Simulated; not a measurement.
# AlC3: single points about a listed cell, part 2 of 2

Aim: see how energy, forces, stress and gap of AlC3 answer to moves of single atoms, random distortions, further strains and shifts, swapped elements, distortions that keep the symmetry. Nothing is relaxed unless a step says so.

DFT PBEsol, scalar-relativistic, plane waves, PAW.

### Step 6. A change within the space group

What differs from the listed cell: strain xx, yy, zz, yz, xz, xy = -1.6, -1.6, -1.6, +0.0, +0.0, +0.0 %.

Input file input.yaml:

```yaml
crystal:
  lattice:
    - [3.1567625324, 0.0, 0.0]
    - [0.0, 3.1567625324, 0.0]
    - [0.0, 0.0, 3.1567625324]
  atoms:
    - { symbol: Al, position: [0.0, 0.0, 0.0] }
    - { symbol: C, position: [0.0, 0.5, 0.5] }
    - { symbol: C, position: [0.5, 0.0, 0.5] }
    - { symbol: C, position: [0.5, 0.5, 0.0] }
basis:
  ecutwfc: 420
kpoints:
  mp_grid: { grid: [14, 14, 14] }
hamiltonian:
  xc: pbesol
scf:
  occupations: { method: gaussian, width: 0.1 }
output:
  forces: true
  stress: true
  eigenvalues: true
```

The run is started by

```console
dft run input.yaml --threads 1 --pin off --max-ram 1331MiB --backend cpu --events-out ev --progress --plain --runs-dir out
```

Log, cut to the lines that bear on the results:

```text
Warning: RAYON_NUM_THREADS=1 ignored (pool sized by the plan → 1); use --threads N
[...]
Pseudopotentials: kind: paw
Pseudopotential: Al, paw, valence charge 3, recommended cutoff 420 eV (normal), Al.paw
Pseudopotential: C, paw, valence charge 4, recommended cutoff 420 eV (normal), C.paw
Functional definition: PBEsol
[...]
Crystal: 4 atoms, lattice volume = 31.458 Å³
Basis set: ecut = 420 eV, 619 PW (Γ), exchange–correlation on 48×48×48 points (8 copies of the dense FFT grid, shifted against one another)
Bands: 12, of which v1, the nominal top of the filled ones, is band 8 counted from 1 (7 counted from 0)
Symmetry: 48 space group operations
Space group: Pm-3m (ITA 221), of the structure as read, at distance tolerance 3.2e-5 Å
k-points: 120 of 2744
[...]
SCF iter   1: F=—  HF=-1254.025053 eV  |F-HF|=—  |Δ(HF+E_count)|=         —  Δρ=1.04e-2  dr2=2.56e-2  ethr=1.77e-3  ⟨swp⟩=5.5  Hψ=8555  notcnv=0
[...]
SCF iter   6: F=-1254.014591 eV  HF=-1254.014591 eV  |F-HF|=2.05e-12  |Δ(HF+E_count)|=   1.27e-8  Δρ=6.48e-7  dr2=6.32e-11  ethr=1.99e-10  ⟨swp⟩=3.2  Hψ=5836  notcnv=0
[...]
SCF converged after 6 iterations
Free energy (F): -1254.014591 eV
[...]
E sigma→0 (E₀):  -1254.009674 eV
Entropy (-TS):   -0.009835 eV (-2.459 meV/atom)
Fermi energy:    11.821609 eV
[...]
--- Forces (eV/Å), atoms counted from 1 ---
  atom   1  Al    -0.00000000     0.00000000     0.00000000
  atom   2  C      0.00000000     0.00000000     0.00000000
  atom   3  C     -0.00000000    -0.00000000    -0.00000000
  atom   4  C      0.00000000    -0.00000000    -0.00000000
[...]
--- Stress (GPa, compression-positive) ---
        3.544451       0.000000       0.000000
        0.000000       3.544451       0.000000
       -0.000000       0.000000       3.544451
  P = ⅓ Tr σ = 3.5445 GPa (35.445 kbar)
--- Band table (eV; the first three rows and the last of 120) ---
  k-point 0: bands = ["-6.2966", "5.2035", "5.2035", "5.4540", "5.4540", "5.4540", "13.1620", "13.1620", "13.1620", "13.8110", "16.2705", "16.2705"]
[...]
```

It took 7.2 s on 1 thread of an x86-64 CPU, shared host; peak memory 0.34 GiB.

### Step 7. A single atom displaced

What differs from the listed cell: atom 3 (C) moved by 0.38 Å.

Input file input.yaml:

```yaml
crystal:
  lattice:
    - [3.207929, 0.0, 0.0]
    - [0.0, 3.207929, 0.0]
    - [0.0, 0.0, 3.207929]
  atoms:
    - { symbol: Al, position: [0.0, 0.0, 0.0] }
    - { symbol: C, position: [0.0, 0.5, 0.5] }
    - { symbol: C, position: [0.5, 0.0, 0.616897849] }
    - { symbol: C, position: [0.5, 0.5, 0.0] }
basis:
  ecutwfc: 420
kpoints:
  mp_grid: { grid: [12, 12, 12] }
hamiltonian:
  xc: pbesol
scf:
  occupations: { method: gaussian, width: 0.1 }
output:
  forces: true
  stress: true
  eigenvalues: true
```

The run is started by

```console
dft run input.yaml --threads 1 --pin off --max-ram 1331MiB --backend cpu --events-out ev --progress --plain --runs-dir out
```

Log, cut to the lines that bear on the results:

```text
Warning: RAYON_NUM_THREADS=1 ignored (pool sized by the plan → 1); use --threads N
[...]
[... 4 set-up lines as earlier in the session ...]
[...]
Crystal: 4 atoms, lattice volume = 33.012 Å³
Basis set: ecut = 420 eV, 619 PW (Γ), exchange–correlation on 48×48×48 points (8 copies of the dense FFT grid, shifted against one another)
Bands: 12, of which v1, the nominal top of the filled ones, is band 8 counted from 1 (7 counted from 0)
[... 2 set-up lines as earlier in the session ...]
k-points: 343 of 1728 (time reversal used)
[...]
SCF iter   1: F=—  HF=-1254.112342 eV  |F-HF|=—  |Δ(HF+E_count)|=         —  Δρ=1.22e-2  dr2=3.88e-2  ethr=1.77e-3  ⟨swp⟩=5.6  Hψ=25013  notcnv=0
[...]
SCF iter   6: F=-1254.099956 eV  HF=-1254.099956 eV  |F-HF|=3.05e-10  |Δ(HF+E_count)|=   2.66e-8  Δρ=2.80e-6  dr2=1.43e-9  ethr=5.98e-10  ⟨swp⟩=3.2  Hψ=17521  notcnv=0
[...]
SCF converged after 6 iterations
Free energy (F): -1254.099956 eV
[...]
E sigma→0 (E₀):  -1254.095781 eV
Entropy (-TS):   -0.008351 eV (-2.088 meV/atom)
Fermi energy:    11.009927 eV
[...]
--- Forces (eV/Å), atoms counted from 1 ---
  atom   1  Al     0.00000000     0.00000000     1.51622927
  atom   2  C      0.00000000     0.00000000    -1.12739282
  atom   3  C      0.00000000     0.00000000     0.42101011
  atom   4  C      0.00000000     0.00000000    -0.80986110
[...]
--- Stress (GPa, compression-positive) ---
       14.089895       0.000000       0.000000
        0.000000      -5.493695       0.000000
        0.000000       0.000000      -8.207598
  P = ⅓ Tr σ = 0.1295 GPa (1.295 kbar)
--- Band table (eV; the first three rows and the last of 343) ---
  k-point 0: bands = ["-6.6787", "3.2167", "4.5267", "4.6919", "4.8241", "6.2909", "11.2853", "12.0914", "12.3089", "13.6447", "14.8075", "15.5477"]
[...]
```

Wall time 25 s (1 thread of an x86-64 CPU, shared host); peak memory 0.46 GiB.

### Step 8. A change within a subgroup

Against the listed cell: strain xx, yy, zz, yz, xz, xy = -1.5, -1.5, -1.5, -2.0, +2.0, -2.0 %; atoms moved by 0.06 Å root mean square, at most 0.06 Å.

Input file input.yaml:

```yaml
crystal:
  lattice:
    - [3.1582702591, -0.06415858, 0.06415858]
    - [-0.06415858, 3.1582702591, -0.06415858]
    - [0.06415858, -0.06415858, 3.1582702591]
  atoms:
    - { symbol: Al, position: [-0.0088286799, 0.0088286799, -0.0088286799] }
    - { symbol: C, position: [0.0182470534, 0.5023446329, 0.4929262594] }
    - { symbol: C, position: [0.4929262594, -0.0182470534, 0.4976553671] }
    - { symbol: C, position: [0.4976553671, 0.5070737406, 0.0182470534] }
basis:
  ecutwfc: 420
kpoints:
  mp_grid: { grid: [12, 12, 12] }
hamiltonian:
  xc: pbesol
scf:
  occupations: { method: gaussian, width: 0.1 }
output:
  forces: true
  stress: true
  eigenvalues: true
```

The run is started by

```console
dft run input.yaml --threads 1 --pin off --max-ram 1331MiB --backend cpu --events-out ev --progress --plain --runs-dir out
```

Log, cut to the lines that bear on the results:

```text
Warning: RAYON_NUM_THREADS=1 ignored (pool sized by the plan → 1); use --threads N
[...]
[... 4 set-up lines as earlier in the session ...]
[...]
Crystal: 4 atoms, lattice volume = 31.464 Å³
Basis set: ecut = 420 eV, 631 PW (Γ), exchange–correlation on 48×48×48 points (8 copies of the dense FFT grid, shifted against one another)
Bands: 12, of which v1, the nominal top of the filled ones, is band 8 counted from 1 (7 counted from 0)
Symmetry: 3 space group operations
Space group: R3 (ITA 146), of the structure as read, at distance tolerance 3.2e-5 Å
k-points: 294 of 1728 (time reversal used)
[...]
SCF iter   1: F=—  HF=-1254.191076 eV  |F-HF|=—  |Δ(HF+E_count)|=         —  Δρ=1.01e-2  dr2=2.41e-2  ethr=1.77e-3  ⟨swp⟩=5.5  Hψ=21358  notcnv=0
[...]
SCF iter   6: F=-1254.181467 eV  HF=-1254.181467 eV  |F-HF|=4.57e-9  |Δ(HF+E_count)|=   2.90e-7  Δρ=5.41e-6  dr2=6.87e-9  ethr=6.67e-10  ⟨swp⟩=4.2  Hψ=17111  notcnv=0
[...]
SCF converged after 6 iterations
Free energy (F): -1254.181467 eV
[...]
E sigma→0 (E₀):  -1254.177508 eV
Entropy (-TS):   -0.007919 eV (-1.980 meV/atom)
Fermi energy:    11.856886 eV
[...]
--- Forces (eV/Å), atoms counted from 1 ---
  atom   1  Al    -0.28432333     0.28432333    -0.28432333
  atom   2  C      1.22893260     0.47483301    -0.46978348
  atom   3  C     -0.46978348    -1.22893260    -0.47483301
  atom   4  C     -0.47483301     0.46978348     1.22893260
[...]
--- Stress (GPa, compression-positive) ---
        2.589504      -3.484236       3.484235
       -3.484235       2.589504      -3.484236
        3.484236      -3.484235       2.589504
  P = ⅓ Tr σ = 2.5895 GPa (25.895 kbar)
--- Band table (eV; the first three rows and the last of 294) ---
  k-point 0: bands = ["-6.3425", "5.0930", "5.0930", "5.2148", "5.6600", "5.6600", "12.7682", "12.7682", "13.3725", "13.9069", "15.9636", "16.8117"]
[...]
```

Wall time 22 s (1 thread of an x86-64 CPU, shared host); peak memory 0.43 GiB.

Sizes of the forces (eV/Å): Al1 0.49, C2 1.40, C3 1.40, C4 1.40.

### Step 9. A change within the space group

The change: strain xx, yy, zz, yz, xz, xy = +2.3, +2.3, +2.3, +0.0, +0.0, +0.0 %.

Input file input.yaml:

```yaml
crystal:
  lattice:
    - [3.2809735433, 0.0, 0.0]
    - [0.0, 3.2809735433, 0.0]
    - [0.0, 0.0, 3.2809735433]
  atoms:
    - { symbol: Al, position: [0.0, 0.0, 0.0] }
    - { symbol: C, position: [0.0, 0.5, 0.5] }
    - { symbol: C, position: [0.5, 0.0, 0.5] }
    - { symbol: C, position: [0.5, 0.5, 0.0] }
basis:
  ecutwfc: 420
kpoints:
  mp_grid: { grid: [14, 14, 14] }
hamiltonian:
  xc: pbesol
scf:
  occupations: { method: gaussian, width: 0.1 }
output:
  forces: true
  stress: true
  eigenvalues: true
  populations: true
```

The run is started by

```console
dft run input.yaml --threads 1 --pin off --max-ram 1331MiB --backend cpu --events-out ev --progress --plain --runs-dir out
```

Log, cut to the lines that bear on the results:

```text
Warning: RAYON_NUM_THREADS=1 ignored (pool sized by the plan → 1); use --threads N
[...]
[... 4 set-up lines as earlier in the session ...]
[...]
Crystal: 4 atoms, lattice volume = 35.319 Å³
Basis set: ecut = 420 eV, 739 PW (Γ), exchange–correlation on 48×48×48 points (8 copies of the dense FFT grid, shifted against one another)
Bands: 12, of which v1, the nominal top of the filled ones, is band 8 counted from 1 (7 counted from 0)
[... 1 set-up line as earlier in the session ...]
Space group: Pm-3m (ITA 221), of the structure as read, at distance tolerance 3.3e-5 Å
k-points: 120 of 2744
[...]
SCF iter   1: F=—  HF=-1253.869953 eV  |F-HF|=—  |Δ(HF+E_count)|=         —  Δρ=1.02e-2  dr2=2.38e-2  ethr=1.77e-3  ⟨swp⟩=5.2  Hψ=8344  notcnv=0
[...]
SCF converged after 6 iterations
Free energy (F): -1253.861046 eV
[...]
E sigma→0 (E₀):  -1253.856228 eV
Entropy (-TS):   -0.009637 eV (-2.409 meV/atom)
Fermi energy:    10.023791 eV
[...]
--- Forces (eV/Å), atoms counted from 1 ---
  atom   1  Al    -0.00000000     0.00000000     0.00000000
  atom   2  C      0.00000000     0.00000000     0.00000000
  atom   3  C      0.00000000    -0.00000000     0.00000000
  atom   4  C      0.00000000     0.00000000    -0.00000000
[...]
--- Stress (GPa, compression-positive) ---
      -14.576340      -0.000000       0.000000
       -0.000000     -14.576340       0.000000
        0.000000       0.000000     -14.576340
  P = ⅓ Tr σ = -14.5763 GPa (-145.763 kbar)
--- Band table (eV; the first three rows and the last of 120) ---
  k-point 0: bands = ["-6.7261", "3.4222", "3.4222", "4.4462", "4.4462", "4.4462", "11.3558", "11.3558", "11.3558", "11.6629", "14.0910", "14.0910"]
[...]
--- Löwdin populations: 4 sites ---
  site symbol       q [e]
     0     Al      1.9952
     1      C      4.2871
     2      C      4.2871
     3      C      4.2871
  spilling = 0.009573 (of n_electrons = 15.000000)
```

It took 8.5 s on 1 thread of an x86-64 CPU, shared host; peak memory 0.35 GiB.

By site:

| atom | Löwdin electrons |
| --- | --- |
| Al1 | 2.00 |
| C2 | 4.29 |
| C3 | 4.29 |
| C4 | 4.29 |

### Step 10. Summary of results

What follows sums up all 2 parts.

```
step                                         case  energy (meV/atom)  pressure (GPa)  largest force (eV/Å)  gap on the mesh (eV)
   3  one element swapped, cell strained: Al → Ga                n/a             9.8                  0.00                  0.00
   4                      a single atom displaced               +0.0             0.1                  1.52                  0.00
   5       random moves and strain, cell strained              -32.8            16.5                  2.51                  0.00
   6              a change within the space group             +21.5*             3.5                  0.00                  0.00
   7                      a single atom displaced               -0.0             0.1                  1.52                  0.00
   8                   a change within a subgroup              -20.4             2.6                  1.40                  0.00
   9              a change within the space group             +59.9*           -14.6                  0.00                  0.00
```

Energies are counted from step 4, with the smearing taken to zero; a star marks another k mesh, which can shift energies by itself, so starred rows don't rank against the others. Other atoms or functionals have another zero of energy (n/a). A gap of 0.00 means none on the mesh at this level.

**Reading.** Among the distorted cells of the listed formula and level the largest force, 2.51 eV/Å, acts on C3 in step 5. The distorted cells of the listed formula and level show no gap on the mesh.
